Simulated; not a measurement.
# InAs: S on a As site

What does S on a As site do to the electrons of InAs (P6_3mc host)? The defect is relaxed in a supercell and its densities are compared with the perfect crystal's.

Method: DFT PBE, scalar-relativistic, plane waves, PAW.

**1. The starting structure**

The structure is hexagonal, space group P6_3mc (No. 186). The conventional cell has a = 4.311 Å, b = 4.311 Å, c = 7.089 Å, α = 90.00°, β = 90.00°, γ = 120.00°. In (site symmetry 3m) has 4 As at 2.64 to 2.65 Å in its first shell of neighbours. As (site symmetry 3m) is surrounded by 4 In at 2.64 to 2.65 Å.

As a file:

```xyz
48
Lattice="-6.4671 3.7338 7.0888 6.4671 -3.7338 7.0888 6.4671 11.2013 -7.0888" Properties=species:S:1:pos:R:3 pbc="T T T"
In   -2.1557    1.2446    3.5486
In   -2.1557    1.2446   10.6373
In    2.1557    1.2446   10.6373
In    2.1557    1.2446    3.5486
In    6.4671    1.2446    3.5486
In    0.0000    4.9784    3.5486
In    4.3114    4.9784    3.5486
In   -2.1557    8.7122    3.5486
In    2.1557    8.7122    3.5486
In    8.6228    4.9784    3.5486
In    6.4671    8.7122   -3.5402
In    6.4671    8.7122    3.5486
In   -4.3114    2.4892    7.0930
In    2.1557   -1.2446    7.0930
In    0.0000    2.4892    0.0042
In    0.0000    2.4892    7.0929
In    4.3114    2.4892    7.0930
In    4.3114    2.4892    0.0042
In    2.1557    6.2230    7.0930
In    2.1557    6.2230    0.0042
In    6.4671    6.2230    0.0042
In    0.0000    9.9568    0.0042
In    4.3114    9.9567    0.0042
In   10.7785    6.2230    0.0042
As   -2.1557    1.2446    6.2021
As    4.3114   -2.4892    6.2021
As   -4.3114    4.9784    6.2021
As    2.1557    1.2446    6.2021
As    6.4671    1.2446    6.2021
As    0.0000    4.9784    6.2021
As    4.3114    4.9784    6.2021
As    4.3114    4.9784   -0.8867
As    2.1557    8.7122    6.2021
As    2.1557    8.7122   -0.8867
As    6.4671    8.7122   -0.8867
As    6.4671    8.7122    6.2021
As    2.1557   -1.2446    2.6577
As    2.1557   -1.2446    9.7465
As    0.0000    2.4892    2.6577
As    0.0000    2.4892    9.7465
As   -2.1557    6.2230    2.6577
As    4.3114    2.4892    2.6577
As    8.6228    2.4892    2.6577
As    2.1557    6.2230    2.6577
As    6.4671    6.2230    2.6577
As    0.0000    9.9568    2.6577
As    4.3114    9.9567    2.6577
As    4.3114    9.9567   -4.4311
```

The runs take a perfect supercell of 48 atoms; the defect goes to fractional position (0.604, 0.271, 0.000).

**2. The perfect supercell**

input.yaml

```yaml
crystal:
  lattice:
    - [-6.4671, 3.733782, 7.088786]
    - [6.4671, -3.733782, 7.088786]
    - [6.4671, 11.201345, -7.088785]
  atoms:
    - { symbol: In, position: [0.416961, 0.083627, 0.0] }
    - { symbol: In, position: [0.916961, 0.583627, 0.0] }
    - { symbol: In, position: [0.750294, 0.91696, 0.166667] }
    - { symbol: In, position: [0.250294, 0.41696, 0.166667] }
    - { symbol: In, position: [0.083628, 0.750294, 0.333333] }
    - { symbol: In, position: [0.583628, 0.250294, 0.333333] }
    - { symbol: In, position: [0.416961, 0.583627, 0.5] }
    - { symbol: In, position: [0.916961, 0.083627, 0.5] }
    - { symbol: In, position: [0.750294, 0.41696, 0.666667] }
    - { symbol: In, position: [0.250294, 0.91696, 0.666667] }
    - { symbol: In, position: [0.083628, 0.250294, 0.833333] }
    - { symbol: In, position: [0.583628, 0.750294, 0.833333] }
    - { symbol: In, position: [0.833627, 0.166961, 0.0] }
    - { symbol: In, position: [0.333627, 0.666961, 0.0] }
    - { symbol: In, position: [0.16696, 0.000294, 0.166667] }
    - { symbol: In, position: [0.66696, 0.500294, 0.166667] }
    - { symbol: In, position: [0.500294, 0.833628, 0.333333] }
    - { symbol: In, position: [0.000294, 0.333628, 0.333333] }
    - { symbol: In, position: [0.833627, 0.666961, 0.5] }
    - { symbol: In, position: [0.333627, 0.166961, 0.5] }
    - { symbol: In, position: [0.16696, 0.500294, 0.666667] }
    - { symbol: In, position: [0.66696, 0.000294, 0.666667] }
    - { symbol: In, position: [0.500294, 0.333628, 0.833333] }
    - { symbol: In, position: [0.000294, 0.833628, 0.833333] }
    - { symbol: As, position: [0.604123, 0.270789, 0.0] }
    - { symbol: As, position: [0.104123, 0.770789, 0.0] }
    - { symbol: As, position: [0.937456, 0.104122, 0.166667] }
    - { symbol: As, position: [0.437456, 0.604122, 0.166667] }
    - { symbol: As, position: [0.27079, 0.937456, 0.333333] }
    - { symbol: As, position: [0.77079, 0.437456, 0.333333] }
    - { symbol: As, position: [0.604123, 0.770789, 0.5] }
    - { symbol: As, position: [0.104123, 0.270789, 0.5] }
    - { symbol: As, position: [0.937456, 0.604122, 0.666667] }
    - { symbol: As, position: [0.437456, 0.104122, 0.666667] }
    - { symbol: As, position: [0.27079, 0.437456, 0.833333] }
    - { symbol: As, position: [0.77079, 0.937456, 0.833333] }
    - { symbol: As, position: [0.020789, 0.354123, 0.0] }
    - { symbol: As, position: [0.520789, 0.854123, 0.0] }
    - { symbol: As, position: [0.354122, 0.187456, 0.166667] }
    - { symbol: As, position: [0.854122, 0.687456, 0.166667] }
    - { symbol: As, position: [0.687456, 0.02079, 0.333333] }
    - { symbol: As, position: [0.187456, 0.52079, 0.333333] }
    - { symbol: As, position: [0.020789, 0.854123, 0.5] }
    - { symbol: As, position: [0.520789, 0.354123, 0.5] }
    - { symbol: As, position: [0.354122, 0.687456, 0.666667] }
    - { symbol: As, position: [0.854122, 0.187456, 0.666667] }
    - { symbol: As, position: [0.687456, 0.52079, 0.833333] }
    - { symbol: As, position: [0.187456, 0.02079, 0.833333] }
basis:
  ecutwfc: 420
  fft_grid_basis: typed
kpoints:
  mp_grid: { grid: [1, 1, 1] }
hamiltonian:
  xc: pbe
  pseudopotentials: { kind: paw }
scf:
  occupations: { method: gaussian, width: 0.05 }
output:
  forces: true
  stress: false
  eigenvalues: true
  bader: false
  write_density: true
  volumetric_format: npy
```

Started as:

```console
dft run input.yaml --threads 8 --pin off --max-ram 16384MiB --backend cpu --events-out ev --progress --plain --runs-dir out
```

The log of the run, cut to the lines that bear on the results:

```text
Warning: the atoms were moved onto the symmetric positions of the space group found under crystal.symmetry.tolerance 1.0e-5 (fractional; no operation is sought that the atoms, as they stand in a round, miss by more than twice it, and no atom is moved by as much as it), and the run uses [...]
Warning: RAYON_NUM_THREADS=8 ignored (pool sized by the plan → 8); use --threads N
[...]
Pseudopotentials: kind: paw
Pseudopotential: In, paw, valence charge 13, recommended cutoff 420 eV (normal), In.paw
Pseudopotential: As, paw, valence charge 15, recommended cutoff 420 eV (normal), As.paw
Functional definition: PBE
[...]
Crystal: 48 atoms, lattice volume = 1369.369 Å³
Basis set: ecut = 420 eV, 26801 PW (Γ), exchange–correlation on 144×144×200 points (8 copies of the dense FFT grid, shifted against one another)
[...]
SCF iter   8: F=-250905.780489 eV  HF=-250905.780489 eV  |F-HF|=3.43e-8  |Δ(HF+E_count)|=   1.32e-7  Δρ=1.47e-6  dr2=2.28e-8  ethr=1.49e-11  ⟨swp⟩=11.0  Hψ=2040  notcnv=0
[...]
SCF converged after 8 iterations
Free energy (F): -250905.780489 eV
[...]
E sigma→0 (E₀):  -250905.751317 eV
Entropy (-TS):   -0.058342 eV (-1.215 meV/atom)
Fermi energy:    7.453406 eV
[...]
--- Forces (eV/Å), atoms counted from 1 ---
  atom   1  In    -0.07460753     0.04307467     0.08275523
  atom   2  In    -0.07460753     0.04307467     0.08275523
  atom   3  In    -0.07460753     0.04307467     0.08275523
  atom   4  In    -0.07460753     0.04307467     0.08275523
  atom   5  In    -0.07460753     0.04307467     0.08275523
  atom   6  In    -0.07460753     0.04307467     0.08275523
  atom   7  In    -0.07460753     0.04307467     0.08275523
  atom   8  In    -0.07460753     0.04307467     0.08275523
[...]
--- Band table (eV) ---
[...]
```

Wall time 3.1 s (8 threads of AMD EPYC 9R45 (Zen 5), shared host); peak memory 1.9 GiB.

**3. Relaxing the defect cell**

Atoms within 3.2 Å of the site are nudged at random by about 0.03 Å, and the nearest get small starting moments, so that symmetry and spin can break.

input.yaml, as its differences from that of step 2:

```diff
@@ -6,3 +6,3 @@
   atoms:
-    - { symbol: In, position: [0.416961, 0.083627, 0.0] }
+    - { symbol: In, position: [0.4175920399, 0.0795189583, -0.0034817375], spin: 0.5 }
     - { symbol: In, position: [0.916961, 0.583627, 0.0] }
@@ -18,6 +18,6 @@
     - { symbol: In, position: [0.583628, 0.750294, 0.833333] }
-    - { symbol: In, position: [0.833627, 0.166961, 0.0] }
+    - { symbol: In, position: [0.8302893215, 0.1668428361, -0.0029354129], spin: 0.5 }
     - { symbol: In, position: [0.333627, 0.666961, 0.0] }
     - { symbol: In, position: [0.16696, 0.000294, 0.166667] }
-    - { symbol: In, position: [0.66696, 0.500294, 0.166667] }
+    - { symbol: In, position: [0.6659524716, 0.5040552265, 0.1641243148], spin: 0.5 }
     - { symbol: In, position: [0.500294, 0.833628, 0.333333] }
@@ -28,5 +28,5 @@
     - { symbol: In, position: [0.66696, 0.000294, 0.666667] }
-    - { symbol: In, position: [0.500294, 0.333628, 0.833333] }
+    - { symbol: In, position: [0.4976488492, 0.3282096353, 0.8306317574], spin: 0.5 }
     - { symbol: In, position: [0.000294, 0.833628, 0.833333] }
-    - { symbol: As, position: [0.604123, 0.270789, 0.0] }
+    - { symbol: S, position: [0.6039792062, 0.2719513241, 0.0019483441], spin: 0.5 }
     - { symbol: As, position: [0.104123, 0.770789, 0.0] }
@@ -54,2 +54,4 @@
     - { symbol: As, position: [0.187456, 0.02079, 0.833333] }
+magnetization:
+  spin_polarized: true
 basis:
@@ -67,5 +69,10 @@
   stress: false
-  eigenvalues: true
+  eigenvalues: false
   bader: false
-  write_density: true
+  write_density: false
   volumetric_format: npy
+  populations: true
+relax:
+  adjacent_minimum: "off"
+  max_steps: 30
+  f_tol: 0.05
```

Started as:

```console
dft run input.yaml --threads 8 --pin off --max-ram 16384MiB --backend cpu --events-out ev --progress --plain --runs-dir out
```

The log of the run, cut to the lines that bear on the results:

```text
settings of this run that can trade accuracy for cost: output.eigenvalues: false. Do not mix this run's numbers with those of runs without the same settings; the input reference describes each key
Warning: RAYON_NUM_THREADS=8 ignored (pool sized by the plan → 8); use --threads N
[...]
[... 2 set-up lines as earlier in the session ...]
Pseudopotential: S, paw, valence charge 6, recommended cutoff 420 eV (normal), S.paw
[... 2 set-up lines as earlier in the session ...]
[...]
WARN: the starting moments were not kept: the SCF closed with an absolute magnetisation of 5.3e-2 μB, where they sum to 2.5 μB in size (5 sites). That is at most 0.1 of that sum. Measured as dr2_m measures the in/out step, that magnetisation stands 2.0e-5 eV from none, at or under the [...]
    35     As     15.2542     0.0000
    36     As     15.2499     0.0000
    37     As     15.2520     0.0000
    38     As     15.2558     0.0000
    39     As     15.2540     0.0000
    40     As     15.2518     0.0000
    41     As     15.2519     0.0000
    42     As     15.2530     0.0000
    43     As     15.2530     0.0000
    44     As     15.2518     0.0000
    45     As     15.2520     0.0000
    46     As     15.2541     0.0000
    47     As     15.2558     0.0000
  spilling = 0.001339 (of n_electrons = 663.000000)
settings of this run that can trade accuracy for cost: output.eigenvalues: false. Do not mix this run's numbers with those of runs without the same settings; the input reference describes each key
```

It took 23 s on 8 threads of AMD EPYC 9R45 (Zen 5), shared host; peak memory 3.1 GiB.

```csv
step,energy from step 1 (eV),largest force component (eV/Å)
1,0.000,0.392
2,-0.024,0.448
3,-0.103,0.060
4,-0.106,0.020
```

(Continued in part 2 of 4.)
